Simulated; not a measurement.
**Ti⁺ in [Ar] 3d2 4s1: an all-electron calculation**

Aim: the levels, the sizes of the orbitals and the parts of the energy of the titanium ion Ti+.

Method: Dirac Kohn-Sham, B86b exchange with PBE correlation, spin-unpolarised, spherical densities, point nucleus; open shells are shared between the two j in proportion to 2j + 1. Code: a radial shooting solver on a logarithmic mesh, Libxc functionals.

### 1 The atom as given

```
element       : titanium (Z = 22)
charge        : +1
electrons     : 21
configuration : [Ar] 3d2 4s1
```

Outer shells as boxes (Hund's rule):

Ti⁺
```
[Ar] core
3d [↑ ][↑ ][  ][  ][  ]
4s [↑ ]
```

### 2 The calculation

Settings of this run:

```text
Z 22
configuration [Ar] 3d2 4s1
relativity Dirac
functional b86_mgc,pbe
spin unpolarised
j_filling average
nucleus point
c 137.035999084
```

Run with:

```sh
$ python run_ks.py task.json out
```

This one command runs every case of the session in turn.

Q: Predict the outcome of this run.

The runs gave:

| quantity | value |
| --- | --- |
| total energy | -853.54123 hartree |
| exchange-correlation share of it | 4.92 % |
| −T/E | 1.0098 |
| highest occupied level | 4s1/2, -10.387 eV |
| most extended occupied level | 4s1/2, <r> = 3.18 bohr |
| radius at density 0.001 e/bohr³ | 4.19 bohr |
| maxima of the radial density | 3 |
| ionisation energy, NIST | 13.576 (exp.) eV |

4 principal shells are occupied and 3 maxima appear in the radial density; where shells overlap, one shows as a shoulder or not at all. −T/E is 1.010: with relativity the kinetic term as defined here no longer equals −E. The top level binds by 10.387 eV, 77 % of the NIST ionisation energy of 13.576 eV; the potential of a semilocal functional falls off too fast, so its top eigenvalue is too shallow. Spin polarisation and multiplet splitting are left out.

**Sources of the measured values.**

From NIST: ionisation energy of Ti⁺ 13.5755 ± 0.0025 eV.

Time and hardware: the run behind this took 0.09 s (wall time) on one thread of Arm Neoverse V2. The host was shared, so the time is rough.
